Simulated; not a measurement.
# CH2F3Si radical: single points with varied inputs

Aim: run CH2F3Si radical under a spread of inputs, and see what each costs and gives.

Program: an electronic-structure code, Gaussian basis. Level of theory: the settings change from run to run. These are calculated values, not measurements.

## (1) The relaxed structure

The geometry comes from an earlier relaxation with PBE0-D4 in a triple-zeta def2 set; it is a stationary point, not always the lowest conformer.

SMILES `FC(F)(F)[SiH2]`, 7 atoms, charge 0, spin multiplicity 2.

Atoms are counted from 1 here; the program's logs count them from 0.

Bond lengths: F1–C2 1.344 Å, C2–F3 1.344 Å, C2–F4 1.347 Å, C2–Si5 1.938 Å, Si5–H6 1.484 Å, Si5–H7 1.484 Å. Angles: F1–C2–F3 107.1°, F1–C2–F4 106.8°, F1–C2–Si5 111.9°, F3–C2–F4 106.8°, F3–C2–Si5 111.9°, F4–C2–Si5 112.0°, C2–Si5–H6 108.0°, C2–Si5–H7 108.0°, H6–Si5–H7 112.9°.

## (2) HSE06/pcseg-2

This run has restricted open-shell orbitals, finite nuclei.

Contents of in.yaml:

```yaml
crystal:
  periodic: [false, false, false]
  atoms:
    - {symbol: F, position_ang: [-0.060934, -0.866227, 1.621446]}
    - {symbol: C, position_ang: [0.275112, -0.645323, 0.339509]}
    - {symbol: F, position_ang: [0.169845, -1.819196, -0.305566]}
    - {symbol: F, position_ang: [1.579948, -0.312845, 0.331341]}
    - {symbol: Si, position_ang: [-0.829616, 0.724995, -0.470668]}
    - {symbol: H, position_ang: [-0.670077, 1.969657, 0.321592]}
    - {symbol: H, position_ang: [-0.402979, 0.880939, -1.883454]}
basis:
  gaussian: {orbitals: pcseg-2, nuclear_model: gaussian}
magnetization: {spin_polarized: false, initial_magnetization: 1}
hamiltonian: {xc: {name: HSE06}}
output: {forces: true}
```

Run with:

```sh
dft run in.yaml --threads 4 --pin off --events-out ev --progress --plain --max-ram 10444MiB
```

What it wrote, cut to the lines that bear on the results:

```text
Functional definition: HSE06
  name "HSE06"
  cite "Heyd, Scuseria & Ernzerhof, J. Chem. Phys. 118, 8207 (2003) doi:10.1063/1.1564060"
  cite "Krukau, Vydrov, Izmaylov & Scuseria, J. Chem. Phys. 125, 224106 (2006) doi:10.1063/1.2404663"
  cite "Heyd & Scuseria, J. Chem. Phys. 120, 7274 (2004) doi:10.1063/1.1668634"
  cite "Ernzerhof & Perdew, J. Chem. Phys. 109, 3313 (1998) doi:10.1063/1.476928"
  cite "Perdew, Burke & Ernzerhof, Phys. Rev. Lett. 77, 3865 (1996) doi:10.1103/PhysRevLett.77.3865"
  parent pbe
[...]
  # The whole range is PBE's own exchange, as in plane waves. The composition of these papers is wPBEh.
[...]
1024 factors; their error is unknown
71 factors; integrals over basis functions are off by at most 5.3e-7 eV
[...]
mean field -17087.63984372 eV, -627.9591818385 hartree, gradient 3.3e-5 eV, S^2 0.750000; 0 other end points of the search recorded, 0 dependent functions left out
[...]
reference -17087.63988782 eV, -627.9591834593 hartree; 25, 24 occupied and 157, 158 virtual orbitals, 1024 factors
Total energy: -17087.63988782 eV, -627.9591834593 hartree
Atom 0 at    -0.060934    -0.866227     1.621446 Å, force     0.001524    -0.007648     0.006063 eV/Å
Atom 1 at     0.275112    -0.645323     0.339509 Å, force     0.019073     0.004581    -0.000624 eV/Å
Atom 2 at     0.169845    -1.819196    -0.305566 Å, force     0.002321    -0.009031     0.003084 eV/Å
Atom 3 at     1.579948    -0.312845     0.331341 Å, force     0.001816    -0.009914     0.005215 eV/Å
Atom 4 at    -0.829616     0.724995    -0.470668 Å, force    -0.023239     0.034000    -0.019384 eV/Å
Atom 5 at    -0.670077     1.969657     0.321592 Å, force     0.000263    -0.009541    -0.004284 eV/Å
Atom 6 at    -0.402979     0.880939    -1.883454 Å, force    -0.001758    -0.002446     0.009929 eV/Å
Dipole moment:    -0.266265     0.309472    -0.184934 e Å
```

Run time: 2.8 s. Hardware: 4 threads of Intel Xeon Platinum 8488C, shared host; peak memory 0.63 GiB.

Largest force 0.046 eV/Å, dipole 2.15 D.

## (3) r2SCAN/cc-pVTZ

Set apart from the defaults: charge -1, multiplicity 1, D3(BJ) dispersion, the search for lower states set to light.

Edit in.yaml of step 2 so:

```diff
@@ -11,5 +11,6 @@
 basis:
-  gaussian: {orbitals: pcseg-2, nuclear_model: gaussian}
-magnetization: {spin_polarized: false, initial_magnetization: 1}
-hamiltonian: {xc: {name: HSE06}}
+  gaussian: {orbitals: cc-pVTZ}
+total_charge: -1
+hamiltonian: {xc: {name: r2SCAN}, dispersion: d3bj}
+scf: {lower_state_search: light}
 output: {forces: true}
```

Launched as before.

What it wrote, cut to the lines that bear on the results:

```text
Warning: the engine holds no damping parameters fitted to this dispersion correction and functional, so the run takes those fitted to r2scan beside the three-body term, which d3bj leaves out (hamiltonian.dispersion, under Limitations)
Functional definition: r2SCAN
  name "r2SCAN"
  cite "Furness, Kaplan, Ning, Perdew & Sun, J. Phys. Chem. Lett. 11, 8208 (2020) doi:10.1021/acs.jpclett.0c02405"
  cite "Furness, Kaplan, Ning, Perdew & Sun, J. Phys. Chem. Lett. 11, 9248 (2020) doi:10.1021/acs.jpclett.0c03077"
  parent r2scan
[...]
997 factors; their error is unknown
[...]
mean field -17096.74297795 eV, -628.2937158510 hartree, gradient 1.8e-5 eV, S^2 0.000000; 0 other end points of the search recorded, 0 dependent functions left out
[...]
reference -17096.74298618 eV, -628.2937161533 hartree; 25, 25 occupied and 157, 157 virtual orbitals, 997 factors
Total energy: -17096.77330976 eV, -628.2948305244 hartree
Atom 0 at    -0.060934    -0.866227     1.621446 Å, force     0.123068    -0.490204     1.040397 eV/Å
Atom 1 at     0.275112    -0.645323     0.339509 Å, force    -1.160907     2.413182    -1.331963 eV/Å
Atom 2 at     0.169845    -1.819196    -0.305566 Å, force     0.273231    -1.104801    -0.203391 eV/Å
Atom 3 at     1.579948    -0.312845     0.331341 Å, force     1.870168    -0.575661     0.508223 eV/Å
Atom 4 at    -0.829616     0.724995    -0.470668 Å, force    -2.869834    -0.914122     0.104790 eV/Å
Atom 5 at    -0.670077     1.969657     0.321592 Å, force     0.863596     0.412189     0.095706 eV/Å
Atom 6 at    -0.402979     0.880939    -1.883454 Å, force     0.900678     0.259417    -0.213762 eV/Å
Dipole moment:     0.770592    -0.633700     0.406083 e Å
```

It took 1.6 s on 4 threads of Intel Xeon Platinum 8488C, shared host.

Largest force 3.014 eV/Å.

## (4) B2PLYP/def2-TZVPP

This run has atoms shaken by 0.15 Å, finite nuclei, high accuracy.

Contents of in.yaml:

```yaml
crystal:
  periodic: [false, false, false]
  atoms:
    - {symbol: F, position_ang: [-0.195423, -0.857200, 1.648836]}
    - {symbol: C, position_ang: [0.342550, -0.388790, 0.290791]}
    - {symbol: F, position_ang: [0.090978, -1.813987, -0.124963]}
    - {symbol: F, position_ang: [1.774578, -0.235861, 0.369401]}
    - {symbol: Si, position_ang: [-0.985241, 0.761819, -0.612838]}
    - {symbol: H, position_ang: [-0.871638, 1.812428, 0.269861]}
    - {symbol: H, position_ang: [-0.560402, 1.025677, -2.026229]}
basis:
  gaussian: {orbitals: def2-TZVPP, nuclear_model: gaussian}
magnetization: {spin_polarized: true, initial_magnetization: 1}
hamiltonian: {xc: {name: B2PLYP}}
accuracy: high
output: {forces: true}
```

The command is unchanged.

What it wrote, cut to the lines that bear on the results:

```text
Functional definition: B2PLYP
  name "B2PLYP"
  cite "Grimme, J. Chem. Phys. 124, 034108 (2006) doi:10.1063/1.2148954"
  cite "Becke, Phys. Rev. A 38, 3098 (1988) doi:10.1103/PhysRevA.38.3098"
  cite "Lee, Yang & Parr, Phys. Rev. B 37, 785 (1988) doi:10.1103/PhysRevB.37.785"
[...]
3366 factors; integrals over basis functions are off by at most 3.2e-8 eV
[...]
mean field -17080.95535593 eV, -627.7135314432 hartree, gradient 9.4e-8 eV, S^2 0.752560; 0 other end points of the search recorded, 0 dependent functions left out
9 core orbitals not correlated: weight in the atoms' cores, before any rotation towards them, 1.000 or more for the frozen orbitals, at most 0.000 for the correlated occupied ones
reference -17080.95537965 eV, -627.7135323146 hartree; 16, 15 occupied and 169, 170 virtual orbitals, 3366 factors
second order -33.71942283 eV of doubles, -0.00000000 eV of singles
[...]
Total energy: -17090.05962381 eV, -628.0481071166 hartree
Atom 0 at    -0.195423    -0.857200     1.648836 Å, force     1.477694     3.496923    -1.459533 eV/Å
Atom 1 at     0.342550    -0.388790     0.290791 Å, force     0.449286    -6.356602     2.642275 eV/Å
Atom 2 at     0.090978    -1.813987    -0.124963 Å, force     1.388557     2.807610    -1.781067 eV/Å
Atom 3 at     1.774578    -0.235861     0.369401 Å, force    -4.114202    -0.061756    -0.157505 eV/Å
Atom 4 at    -0.985241     0.761819    -0.612838 Å, force     1.101704    -1.848689    -0.835318 eV/Å
Atom 5 at    -0.871638     1.812428     0.269861 Å, force    -0.216231     2.050076     1.169244 eV/Å
Atom 6 at    -0.560402     1.025677    -2.026229 Å, force    -0.086809    -0.087561     0.421904 eV/Å
Dipole moment:    -0.380437     0.662382    -0.461095 e Å
```

Run time: 29 s. Hardware: 4 threads of Intel Xeon Platinum 8488C, shared host; peak memory 1.5 GiB.

Largest force 6.899 eV/Å, dipole 4.29 D, ⟨S²⟩ 0.753.

## (5) B97M-V/def2-SVP

Set apart from the defaults: charge -1, multiplicity 1, coordinates scaled by 1.12, high accuracy.

Contents of in.yaml:

```yaml
crystal:
  periodic: [false, false, false]
  atoms:
    - {symbol: F, position_ang: [-0.068246, -0.970174, 1.816020]}
    - {symbol: C, position_ang: [0.308126, -0.722761, 0.380250]}
    - {symbol: F, position_ang: [0.190227, -2.037500, -0.342234]}
    - {symbol: F, position_ang: [1.769541, -0.350387, 0.371102]}
    - {symbol: Si, position_ang: [-0.929170, 0.811995, -0.527148]}
    - {symbol: H, position_ang: [-0.750486, 2.206016, 0.360183]}
    - {symbol: H, position_ang: [-0.451336, 0.986652, -2.109468]}
basis:
  gaussian: {orbitals: def2-SVP}
total_charge: -1
hamiltonian: {xc: {name: B97M-V}}
accuracy: high
output: {forces: true}
```

Same command.

What it wrote, cut to the lines that bear on the results:

```text
Functional definition: B97M-V
  name "B97M-V"
  cite "Mardirossian & Head-Gordon, J. Chem. Phys. 142, 074111 (2015) doi:10.1063/1.4907719"
  cite "Becke, J. Chem. Phys. 107, 8554 (1997) doi:10.1063/1.475007"
  cite "Vydrov & Van Voorhis, J. Chem. Phys. 133, 244103 (2010) doi:10.1063/1.3521275"
  # Of w^i u^j: cxij and so on, Table III.
[...]
  gx(w, u) = cx00 + cx01*u + cx02*u^2 + (cx10 + cx11*u)*w
  gss(w, u) = css00 + css02*u^2 + css10*w + (css32*w^3 + css42*w^4)*u^2
  gos(w, u) = cos00 + cos01*u + cos03*u^3 + cos10*w + cos32*w^3*u^2
[...]
      + integral(e_c_pw_mod_opposite_spin*gos(b97_w_opposite, b97_u_opposite)) + vv10(b, c)
1761 factors; integrals over basis functions are off by at most 3.9e-9 eV
[...]
mean field -17080.89572558 eV, -627.7113400682 hartree, gradient 5.8e-8 eV, S^2 0.000000; 0 other end points of the search recorded, 0 dependent functions left out
[...]
reference -17080.89572961 eV, -627.7113402162 hartree; 25, 25 occupied and 59, 59 virtual orbitals, 1761 factors
Total energy: -17080.89572961 eV, -627.7113402162 hartree
Atom 0 at    -0.068246    -0.970174     1.816020 Å, force     1.469299     0.179403    -3.866434 eV/Å
Atom 1 at     0.308126    -0.722761     0.380250 Å, force     0.695273     0.236151    -0.032441 eV/Å
Atom 2 at     0.190227    -2.037500    -0.342234 Å, force     0.717588     3.286413     2.414866 eV/Å
Atom 3 at     1.769541    -0.350387     0.371102 Å, force    -2.891042    -1.831376     0.559153 eV/Å
Atom 4 at    -0.929170     0.811995    -0.527148 Å, force    -1.611999    -1.013295     0.305275 eV/Å
Atom 5 at    -0.750486     2.206016     0.360183 Å, force     0.953199    -1.009770    -0.867242 eV/Å
Atom 6 at    -0.451336     0.986652    -2.109468 Å, force     0.667682     0.152475     1.486823 eV/Å
Dipole moment:     0.592024    -0.530310     0.333484 e Å
```

It took 9 s on 4 threads of Intel Xeon Platinum 8488C, shared host; peak memory 0.44 GiB.

Largest force 4.141 eV/Å.

(Part 1 of 2 ends here.)
